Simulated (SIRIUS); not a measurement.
**Si2Ru under changes of volume**

One of the cells (15.598 Å³/atom); the others are scaled copies at fixed shape and fractional positions:

```
CELL_PARAMETERS angstrom
0.00000 2.86011 2.86011
2.86011 0.00000 2.86011
2.86011 2.86011 0.00000
ATOMIC_POSITIONS crystal
Ru 0.00000 0.00000 0.00000
Si 0.75000 0.75000 0.75000
Si 0.25000 0.25000 0.25000
```

The cell comes from a database or a generator and needn't be the stable form of this composition.

| Item | Value |
| --- | --- |
| Program | SIRIUS 7.10.0 |
| Functional | PBE |
| Potentials or basis | PseudoDojo 0.4.1 PBE standard (scalar relativistic) |
| Cutoff | 1152 eV |
| Density cutoff | 4606 eV |
| k mesh | 8 × 8 × 8 |
| Occupations | fermi-dirac, width 0.05 eV |
| Spin | no spin polarisation |

```tsv
volume (Å³/atom)	energy over the lowest point (meV/atom)	pressure (GPa)
14.374	?	?
14.680	9.59	7.1
14.986	0.00	3.1
15.598	1.86	-3.5
15.903	11.15	-6.1
16.209	25.15	-8.5
```

**Question.** What does the run at 14.374 Å³/atom give?

**Answer.** Energy over the lowest point 27.37 meV/atom; pressure 11.6 GPa.

Worked out: A Birch-Murnaghan fit of order 3 (a polynomial in V^(-2/3)) to the other rows has its minimum at 15.24 Å³/atom with B0 = V·E''(V) = 168 GPa and B' = 6.8. It gives 27.70 meV/atom at 14.374 Å³/atom, against the run's 27.37, and -dE/dV = 12.0 GPa, against 11.6.

Energies are extrapolated to zero smearing.

Run times: 6 timed runs behind this (PBE single point; inputs of 3 atoms) took 55 to 60 s of wall time each (median 57 s), on one thread of Arm Neoverse V1. The hosts were shared with other jobs.
